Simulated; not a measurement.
## Cd2TeS under changes of volume

One of the cells (31.059 Å³/atom); the others are scaled copies at fixed shape and fractional positions:

```
Te Cd S
1.0
     4.44222    0.00000    0.00000
    -2.22111    3.84707    0.00000
     0.00000    0.00000    7.26964
Te Cd S
1 2 1
Direct
  0.00000 0.00000 0.63004
  0.00000 0.00000 0.02425
  0.66667 0.33333 0.47354
  0.66667 0.33333 0.12016
```

The cell comes from a database or a generator and needn't be the stable form of this composition.

| Property | Result |
| --- | --- |
| Program | unnamed code |
| Functional | LDA |
| Potentials or basis | built-in PAW |
| Cutoff | 420 eV (not typed: the program's choice for these potentials) |
| k mesh | 7 × 7 × 4 |
| Occupations | fermi-dirac, width 0.05 eV |
| Spin | no spin polarisation |

| volume (Å³/atom) | energy over the lowest point (meV/atom) | pressure (GPa) | largest force (eV/Å) |
| --- | --- | --- | --- |
| 29.195 | 0.00 | -1.8 | 0.030 |
| 29.816 | 8.69 | -2.7 | 0.064 |
| 30.437 | 20.78 | -3.5 | 0.096 |
| 31.059 | 35.87 | -4.2 | 0.127 |
| 31.680 | 53.60 | -4.9 | 0.155 |
| 32.301 | 73.64 | -5.4 | 0.180 |
| 32.922 | ? | ? | ? |

Problem. What does the run at 32.922 Å³/atom give?

Solution. Energy over the lowest point 95.72 meV/atom; pressure -5.9 GPa; largest force 0.204 eV/Å.

Worked out: A Birch-Murnaghan fit of order 3 (a polynomial in V^(-2/3)) to the other rows has no minimum within the range. It gives 95.73 meV/atom at 32.922 Å³/atom, against the run's 95.72, and -dE/dV = -5.9 GPa, against -5.9.

Energies are extrapolated to zero smearing.

Caveats: the PAW data sets come from PBE, with cores solved anew for the run's functional, which leaves a small shift of forces and pressure.

Cost: 7 timed runs behind this (LDA single point; inputs of 4 atoms) took 4.3 to 7.2 s of wall time each (median 5 s), on 2 threads of AMD EPYC 7R13 (Zen 3). Launch command: `dft run input.yaml --threads 2 --pin off --max-ram 5632MiB --backend cpu --events-out ev --progress --plain --runs-dir out`. The hosts were shared with other jobs. The program was a development build.
